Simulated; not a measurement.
**ZnInGaO4: a line through an energy map**

How does the energy of ZnInGaO4 (R3m, No. 160; 7 atoms in the cell) vary with normal strain along y, at normal strain along x = 15.0 %?

Computed with an electronic-structure code (DFT PBEsol, scalar-relativistic, plane waves, PAW, unless a step's input says otherwise).

3 further runs of the same task are left out: 3 set aside as unsound or not needed. Runs told in other sessions of the task aren't counted.

**1. The starting structure**

Symmetry: R3m, No. 160, trigonal system. Conventional cell: a = 3.315 Å, b = 3.315 Å, c = 25.751 Å, α = 90.00°, β = 90.00°, γ = 120.00°. Zn (site symmetry 3m) has 4 O at 1.97 to 1.99 Å in its first shell of neighbours. In (site symmetry 3m) has 6 O at 2.19 Å in its first shell of neighbours. Ga (site symmetry 3m) is surrounded by 5 O at 1.91 to 1.97 Å. Around O (site symmetry 3m) lie 1 Zn at 1.97 Å and 3 In at 2.19 Å. O (site symmetry 3m) is surrounded by 1 Ga at 1.95 Å and 3 In at 2.19 Å. Around O (site symmetry 3m) lie 3 Ga at 1.91 Å. O (site symmetry 3m) has 1 Ga at 1.97 Å and 3 Zn at 1.99 Å in its first shell of neighbours.

Structure file:

```
Zn In Ga O
1.0
     1.65761    0.95702    8.58376
    -1.65761    0.95702    8.58376
     0.00000   -1.91405    8.58376
Zn In Ga O
1 1 1 4
Direct
  0.21868 0.21868 0.21868
  0.00294 0.00294 0.00294
  0.78713 0.78713 0.78713
  0.29511 0.29511 0.29511
  0.71125 0.71125 0.71125
  0.12117 0.12117 0.12117
  0.86372 0.86372 0.86372
```

It goes back to an entry of the Materials Project, which need not be the stable form.

This cell was relaxed beforehand with the same method: volume 11.67 Å³/atom, gap on the mesh 1.18 eV.

**2. The scan**

The energy is mapped over two homogeneous strains; x, y and z are the crystal's own axes (z along the conventional c), which in the input's Cartesian frame point along (-0.50, 0.87, 0.00), (0.87, 0.50, 0.00), (0.00, 0.00, -1.00).

The axes are (1) normal strain along x: 5 values from −15.0 %; (2) normal strain along y: 5 values from −15.0 %.

Nothing else is relaxed (fractional coordinates fixed). Energies count from the relaxed crystal. Points are written as (first, second).

**3. Grid point (15.0 %, −15.0 %)**

input.yaml

```yaml
crystal:
  lattice:
    - [1.4089708615, 0.8134697062, 8.5837554507]
    - [-1.6576127783, 1.2441301389, 8.5837554507]
    - [0.2486419167, -2.0575998451, 8.5837554507]
  atoms:
    - { symbol: Zn, position: [0.2186845786, 0.2186845786, 0.2186845786] }
    - { symbol: In, position: [0.0029444925, 0.0029444925, 0.0029444925] }
    - { symbol: Ga, position: [0.7871297805, 0.7871297805, 0.7871297805] }
    - { symbol: O, position: [0.2951124701, 0.2951124701, 0.2951124701] }
    - { symbol: O, position: [0.7112454058, 0.7112454058, 0.7112454058] }
    - { symbol: O, position: [0.1211663978, 0.1211663978, 0.1211663978] }
    - { symbol: O, position: [0.8637178747, 0.8637178747, 0.8637178747] }
basis:
  ecutwfc: 520.0
kpoints:
  mp_grid: { grid: [9, 9, 9] }
hamiltonian:
  xc: pbesol
  pseudopotentials: { kind: paw, paw: { folder: soft_1 } }
scf:
  occupations: { method: gaussian, width: 0.05 }
output:
  forces: true
  stress: true
  eigenvalues: true
```

Command:

```console
$ dft run input.yaml --threads 2 --pin off --max-ram 4096MiB --backend cpu --events-out ev --progress --plain --runs-dir out
```

Standard output (excerpt; [...] marks lines left out):

```text
Warning: <dir> the record states the generating functional pbe (its physics header spells it `PBE`), which answers neither for hamiltonian.xc's functional nor for the pbesol family's — results may be inconsistent (PPs are generated against a specific XC)
[...]
Warning: RAYON_NUM_THREADS=2 ignored (pool sized by the plan → 2); use --threads N
[...]
Pseudopotentials: kind: paw
Pseudopotential: Zn, paw, valence charge 12, recommended cutoff 420 eV (normal), <dir>
Pseudopotential: In, paw, valence charge 13, recommended cutoff 420 eV (normal), <dir>
Pseudopotential: Ga, paw, valence charge 13, recommended cutoff 420 eV (normal), <dir>
Pseudopotential: O, paw, valence charge 6, recommended cutoff 420 eV (normal), <dir>
Functional definition: PBEsol
[...]
Crystal: 7 atoms, lattice volume = 79.864 Å³
Basis set: ecut = 520 eV, 2147 PW (Γ), FFT grids on a1−a3, −a1+a2, a1, exchange–correlation on 48×48×144 points (8 copies of the dense FFT grid, shifted against one another)
Bands: 38, of which v1, the nominal top of the filled ones, is band 31 counted from 1 (30 counted from 0)
Symmetry: 2 space group operations
Space group: Cm (ITA 8), of the structure as read, at distance tolerance 4.3e-5 Å
k-points: 205 of 729 (time reversal used)
[...]
SCF iter   1: F=—  HF=-14793.500217 eV  |F-HF|=—  |Δ(HF+E_count)|=         —  Δρ=9.75e-2  dr2=4.65e0  ethr=3.10e-3  ⟨swp⟩=6.3  Hψ=34850  notcnv=0
[...]
SCF iter  10: F=-14792.091402 eV  HF=-14792.091402 eV  |F-HF|=2.28e-8  |Δ(HF+E_count)|=   5.12e-7  Δρ=8.10e-6  dr2=4.69e-8  ethr=1.61e-10  ⟨swp⟩=10.5  Hψ=37046  notcnv=0
[...]
SCF converged after 10 iterations
Free energy (F): -14792.091402 eV
[...]
E sigma→0 (E₀):  -14792.091402 eV
Fermi energy:    9.295510 eV
[...]
--- Forces (eV/Å), atoms counted from 1 ---
  atom   1  Zn    -3.14146911    -1.81372804     1.08705194
  atom   2  In     0.06611308     0.03817040     0.11219446
  atom   3  Ga     5.33572582     3.08058274    -0.05168868
  atom   4  O     -1.46362899    -0.84502659    -1.00688848
  atom   5  O      1.92227912     1.10982837     0.75709451
  atom   6  O     -6.76232531    -3.90423034     0.06471063
  atom   7  O      4.04326439     2.33437979    -0.96247297
[...]
--- Stress (GPa, compression-positive) ---
       37.299354      30.113923      -0.289125
       30.113923       2.526790      -0.166926
       -0.289125      -0.166927       6.012939
  P = ⅓ Tr σ = 15.2797 GPa (152.797 kbar)
--- Band table (eV; the first three rows and the last of 205) ---
[...]
```

Wall time 96 s (2 threads of Arm Neoverse N1, shared host); peak memory 0.83 GiB.

Energy on the map's scale: 370 meV/atom.

**4. Point (15.0 %, −7.5 %)**

input.yaml: that of step 3 with these lines changed.

```diff
@@ -2,5 +2,5 @@
   lattice:
-    - [1.4089708615, 0.8134697062, 8.5837554507]
-    - [-1.6576127783, 1.2441301389, 8.5837554507]
-    - [0.2486419167, -2.0575998451, 8.5837554507]
+    - [1.5332918199, 0.885246445, 8.5837554507]
+    - [-1.7197732575, 1.2082417695, 8.5837554507]
+    - [0.1864814376, -2.0934882145, 8.5837554507]
   atoms:
```

Command:

```console
$ dft run input.yaml --threads 2 --pin off --max-ram 4096MiB --backend cpu --events-out ev --progress --plain --runs-dir out
```

Standard output (excerpt; [...] marks lines left out):

```text
Warning: <dir> the record states the generating functional pbe (its physics header spells it `PBE`), which answers neither for hamiltonian.xc's functional nor for the pbesol family's — results may be inconsistent (PPs are generated against a specific XC)
[...]
Warning: RAYON_NUM_THREADS=2 ignored (pool sized by the plan → 2); use --threads N
[...]
Pseudopotentials: kind: paw
Pseudopotential: Zn, paw, valence charge 12, recommended cutoff 420 eV (normal), <dir>
Pseudopotential: In, paw, valence charge 13, recommended cutoff 420 eV (normal), <dir>
Pseudopotential: Ga, paw, valence charge 13, recommended cutoff 420 eV (normal), <dir>
Pseudopotential: O, paw, valence charge 6, recommended cutoff 420 eV (normal), <dir>
Functional definition: PBEsol
[...]
Crystal: 7 atoms, lattice volume = 86.911 Å³
Basis set: ecut = 520 eV, 2313 PW (Γ), FFT grids on a1−a3, −a1+a2, a1, exchange–correlation on 50×50×144 points (8 copies of the dense FFT grid, shifted against one another)
[...]
SCF iter   1: F=—  HF=-14794.849440 eV  |F-HF|=—  |Δ(HF+E_count)|=         —  Δρ=9.32e-2  dr2=4.33e0  ethr=3.10e-3  ⟨swp⟩=6.2  Hψ=31700  notcnv=0
[...]
SCF iter  10: F=-14793.477506 eV  HF=-14793.477505 eV  |F-HF|=2.07e-8  |Δ(HF+E_count)|=   5.30e-7  Δρ=8.27e-6  dr2=4.25e-8  ethr=1.61e-10  ⟨swp⟩=10.1  Hψ=36086  notcnv=0
[...]
SCF converged after 10 iterations
Free energy (F): -14793.477506 eV
[...]
E sigma→0 (E₀):  -14793.477506 eV
Fermi energy:    7.814452 eV
[...]
--- Forces (eV/Å), atoms counted from 1 ---
  atom   1  Zn    -1.04558053    -0.60366620    -0.08341948
  atom   2  In     0.00141787     0.00081861     0.19117059
  atom   3  Ga     1.56289946     0.90234043     0.13633719
  atom   4  O     -0.39239812    -0.22655116     0.06729019
  atom   5  O      0.77230423     0.44589006    -0.16571058
  atom   6  O     -2.62067663    -1.51304836     0.06741296
  atom   7  O      1.72202017     0.99420881    -0.21309718
[...]
--- Stress (GPa, compression-positive) ---
        3.872402      15.035765      -1.454589
       15.035765     -13.489404      -0.839807
       -1.454590      -0.839808      -4.941568
  P = ⅓ Tr σ = -4.8529 GPa (-48.529 kbar)
--- Band table (eV; the first three rows and the last of 205) ---
[...]
```

Wall time 99 s (2 threads of Arm Neoverse N1, shared host); peak memory 0.87 GiB.

On the map this point reads 172 meV/atom.

**5. The run at (15.0 %, 0.0 %)**

input.yaml: that of step 4 with these lines changed.

```diff
@@ -2,5 +2,5 @@
   lattice:
-    - [1.5332918199, 0.885246445, 8.5837554507]
-    - [-1.7197732575, 1.2082417695, 8.5837554507]
-    - [0.1864814376, -2.0934882145, 8.5837554507]
+    - [1.6576127783, 0.9570231837, 8.5837554507]
+    - [-1.7819337366, 1.1723534001, 8.5837554507]
+    - [0.1243209584, -2.1293765839, 8.5837554507]
   atoms:
```

Command:

```console
$ dft run input.yaml --threads 2 --pin off --max-ram 4096MiB --backend cpu --events-out ev --progress --plain --runs-dir out
```

Standard output (excerpt; [...] marks lines left out):

```text
Warning: <dir> the record states the generating functional pbe (its physics header spells it `PBE`), which answers neither for hamiltonian.xc's functional nor for the pbesol family's — results may be inconsistent (PPs are generated against a specific XC)
[...]
Warning: RAYON_NUM_THREADS=2 ignored (pool sized by the plan → 2); use --threads N
[...]
Pseudopotentials: kind: paw
Pseudopotential: Zn, paw, valence charge 12, recommended cutoff 420 eV (normal), <dir>
Pseudopotential: In, paw, valence charge 13, recommended cutoff 420 eV (normal), <dir>
Pseudopotential: Ga, paw, valence charge 13, recommended cutoff 420 eV (normal), <dir>
Pseudopotential: O, paw, valence charge 6, recommended cutoff 420 eV (normal), <dir>
Functional definition: PBEsol
[...]
Crystal: 7 atoms, lattice volume = 93.958 Å³
Basis set: ecut = 520 eV, 2551 PW (Γ), FFT grids on a1−a3, −a1+a2, a1, exchange–correlation on 54×54×144 points (8 copies of the dense FFT grid, shifted against one another)
[...]
SCF iter   1: F=—  HF=-14794.843920 eV  |F-HF|=—  |Δ(HF+E_count)|=         —  Δρ=9.04e-2  dr2=4.24e0  ethr=3.10e-3  ⟨swp⟩=6.1  Hψ=31227  notcnv=0  defer=11
[...]
SCF iter  10: F=-14793.479994 eV  HF=-14793.479994 eV  |F-HF|=1.38e-8  |Δ(HF+E_count)|=   8.46e-7  Δρ=9.42e-6  dr2=6.40e-8  ethr=1.61e-10  ⟨swp⟩=8.5  Hψ=38520  notcnv=0
[...]
SCF converged after 10 iterations
Free energy (F): -14793.479994 eV
[...]
E sigma→0 (E₀):  -14793.479994 eV
Fermi energy:    6.607484 eV
[...]
--- Forces (eV/Å), atoms counted from 1 ---
  atom   1  Zn    -0.16171086    -0.09336381    -0.65733666
  atom   2  In    -0.02288070    -0.01321018     0.30290025
  atom   3  Ga     0.09958978     0.05749818     0.27243275
  atom   4  O      0.06136515     0.03542919     0.54823533
  atom   5  O      0.20355090     0.11752016    -0.55879261
  atom   6  O     -0.78739006    -0.45459986     0.10089444
  atom   7  O      0.60746603     0.35072068    -0.00835261
[...]
--- Stress (GPa, compression-positive) ---
      -13.878025       6.713094      -1.494971
        6.713094     -21.629638      -0.863122
       -1.494971      -0.863122     -11.493025
  P = ⅓ Tr σ = -15.6669 GPa (-156.669 kbar)
--- Band table (eV; the first three rows and the last of 205) ---
[...]
```

It took 1.7 min on 2 threads of Arm Neoverse N1, shared host; peak memory 0.91 GiB.

That is 171 meV/atom from the zero.

**6. Grid point (15.0 %, 7.5 %)**

input.yaml: that of step 5 with these lines changed.

```diff
@@ -2,5 +2,5 @@
   lattice:
-    - [1.6576127783, 0.9570231837, 8.5837554507]
-    - [-1.7819337366, 1.1723534001, 8.5837554507]
-    - [0.1243209584, -2.1293765839, 8.5837554507]
+    - [1.7819337366, 1.0287999225, 8.5837554507]
+    - [-1.8440942158, 1.1364650307, 8.5837554507]
+    - [0.0621604792, -2.1652649532, 8.5837554507]
   atoms:
```

Command:

```console
$ dft run input.yaml --threads 2 --pin off --max-ram 4096MiB --backend cpu --events-out ev --progress --plain --runs-dir out
```

Standard output (excerpt; [...] marks lines left out):

```text
Warning: <dir> the record states the generating functional pbe (its physics header spells it `PBE`), which answers neither for hamiltonian.xc's functional nor for the pbesol family's — results may be inconsistent (PPs are generated against a specific XC)
[...]
Warning: RAYON_NUM_THREADS=2 ignored (pool sized by the plan → 2); use --threads N
[...]
Pseudopotentials: kind: paw
Pseudopotential: Zn, paw, valence charge 12, recommended cutoff 420 eV (normal), <dir>
Pseudopotential: In, paw, valence charge 13, recommended cutoff 420 eV (normal), <dir>
Pseudopotential: Ga, paw, valence charge 13, recommended cutoff 420 eV (normal), <dir>
Pseudopotential: O, paw, valence charge 6, recommended cutoff 420 eV (normal), <dir>
Functional definition: PBEsol
[...]
Crystal: 7 atoms, lattice volume = 101.004 Å³
Basis set: ecut = 520 eV, 2729 PW (Γ), FFT grids on a1−a3, −a1+a2, a1, exchange–correlation on 54×54×144 points (8 copies of the dense FFT grid, shifted against one another)
[...]
SCF iter  13: F=-14792.761575 eV  HF=-14792.761575 eV  |F-HF|=1.93e-8  |Δ(HF+E_count)|=   6.64e-8  Δρ=7.66e-6  dr2=4.18e-8  ethr=1.61e-10  ⟨swp⟩=10.5  Hψ=29944  notcnv=0
[...]
SCF converged after 13 iterations
Free energy (F): -14792.761575 eV
[...]
E sigma→0 (E₀):  -14792.761446 eV
Entropy (-TS):   -0.000259 eV (-0.037 meV/atom)
Fermi energy:    5.696300 eV
[...]
--- Forces (eV/Å), atoms counted from 1 ---
  atom   1  Zn     0.08190247     0.04728641    -0.92840611
  atom   2  In    -0.01985015    -0.01146049     0.42217909
  atom   3  Ga    -0.21515295    -0.12421862     0.37315437
  atom   4  O      0.13486363     0.07786355     0.69383050
  atom   5  O     -0.00195494    -0.00112868    -0.65470733
  atom   6  O     -0.11568570    -0.06679117     0.15141687
  atom   7  O      0.13587411     0.07844695    -0.05749374
[...]
--- Stress (GPa, compression-positive) ---
      -22.570431       2.263083      -0.880189
        2.263083     -25.183614      -0.508177
       -0.880189      -0.508177     -15.691567
  P = ⅓ Tr σ = -21.1485 GPa (-211.485 kbar)
--- Band table (eV; the first three rows and the last of 205) ---
[...]
```

Wall time 2.1 min (2 threads of Arm Neoverse N1, shared host); peak memory 0.95 GiB.

Energy on the map's scale: 274 meV/atom.

**7. Point (15.0 %, 15.0 %)**

input.yaml: that of step 6 with these lines changed.

```diff
@@ -2,5 +2,5 @@
   lattice:
-    - [1.7819337366, 1.0287999225, 8.5837554507]
-    - [-1.8440942158, 1.1364650307, 8.5837554507]
-    - [0.0621604792, -2.1652649532, 8.5837554507]
+    - [1.906254695, 1.1005766613, 8.5837554507]
+    - [-1.906254695, 1.1005766613, 8.5837554507]
+    - [0.0, -2.2011533226, 8.5837554507]
   atoms:
```

Command:

```console
$ dft run input.yaml --threads 2 --pin off --max-ram 4096MiB --backend cpu --events-out ev --progress --plain --runs-dir out
```

Standard output (excerpt; [...] marks lines left out):

```text
Warning: <dir> the record states the generating functional pbe (its physics header spells it `PBE`), which answers neither for hamiltonian.xc's functional nor for the pbesol family's — results may be inconsistent (PPs are generated against a specific XC)
[...]
Warning: RAYON_NUM_THREADS=2 ignored (pool sized by the plan → 2); use --threads N
[...]
Pseudopotentials: kind: paw
Pseudopotential: Zn, paw, valence charge 12, recommended cutoff 420 eV (normal), <dir>
Pseudopotential: In, paw, valence charge 13, recommended cutoff 420 eV (normal), <dir>
Pseudopotential: Ga, paw, valence charge 13, recommended cutoff 420 eV (normal), <dir>
Pseudopotential: O, paw, valence charge 6, recommended cutoff 420 eV (normal), <dir>
Functional definition: PBEsol
[...]
Crystal: 7 atoms, lattice volume = 108.051 Å³
Basis set: ecut = 520 eV, 2893 PW (Γ), FFT grids on a1−a3, a2−a3, a3, exchange–correlation on 60×60×144 points (8 copies of the dense FFT grid, shifted against one another)
[...]
SCF iter  11: F=-14791.703176 eV  HF=-14791.703176 eV  |F-HF|=4.77e-9  |Δ(HF+E_count)|=   1.62e-8  Δρ=3.04e-6  dr2=7.18e-9  ethr=1.61e-10  ⟨swp⟩=7.4  Hψ=11703  notcnv=0
[...]
SCF converged after 11 iterations
Free energy (F): -14791.703176 eV
[...]
E sigma→0 (E₀):  -14791.702867 eV
Entropy (-TS):   -0.000619 eV (-0.088 meV/atom)
Fermi energy:    4.990681 eV
[...]
--- Forces (eV/Å), atoms counted from 1 ---
  atom   1  Zn     0.00000000     0.00000000    -1.03992413
  atom   2  In     0.00000000    -0.00000000     0.53359703
  atom   3  Ga     0.00000000     0.00000000     0.44925557
  atom   4  O      0.00000000     0.00000000     0.66506446
  atom   5  O      0.00000000     0.00000000    -0.59450015
  atom   6  O     -0.00000000    -0.00000000     0.21092786
  atom   7  O      0.00000000    -0.00000000    -0.22444091
[...]
--- Stress (GPa, compression-positive) ---
      -26.104008       0.000000      -0.000000
        0.000000     -26.104008       0.000000
       -0.000000       0.000000     -18.565574
  P = ⅓ Tr σ = -23.5912 GPa (-235.912 kbar)
--- Band table (eV; the first three rows and the last of 85) ---
[...]
```

Run time: 54 s. Hardware: 2 threads of Arm Neoverse N1, shared host; peak memory 0.63 GiB.

Energy on the map's scale: 425 meV/atom.

**8. Results**

| normal strain along y (%) | step | energy (meV/atom) | slope (meV/atom per %) | pressure (GPa) | band gap on the k-mesh (eV) | largest force on an atom (eV/Å) |
| --- | --- | --- | --- | --- | --- | --- |
| −15.0 | 3 | 370 | −46 | 15.3 | 0.84 | 7.8 |
| −7.5 | 4 | 172 | −11 | −4.9 | 0.68 | 3.0 |
| 0.0 | 5 | 171 | 8 | −15.7 | 0.35 | 0.9 |
| 7.5 | 6 | 274 | 18 | −21.1 | 0.00 | 0.9 |
| 15.0 | 7 | 425 | 22 | −23.6 | 0.00 | 1.0 |

Energies count from the relaxed crystal. Slopes come from the forces (and the stress, where the cell changes), not from differences of energies.

In words: Of the points computed the energy is lowest at 0.0 %, 171 meV/atom from the zero. Energies and slopes round the minimum, fitted together, put the minimum at −3.94 %, with a curvature of about 2.5 meV/atom per %². Divided by the reference volume, that is a stiffness of about 350 GPa for this pattern of strain, with the ions clamped. The highest point computed, at 15.0 %, lies 254 meV/atom above the lowest. The gap on the mesh reads zero on part of the line; semilocal functionals close small gaps early. This is one cut through a surface in two coordinates; the map's lowest point lies off it. The gap on the mesh closes on part of the grid. The final runs have no spin polarisation, so a magnetic state may lie lower.

Spin-orbit coupling is left out, though the cell holds In; it can move the gap.
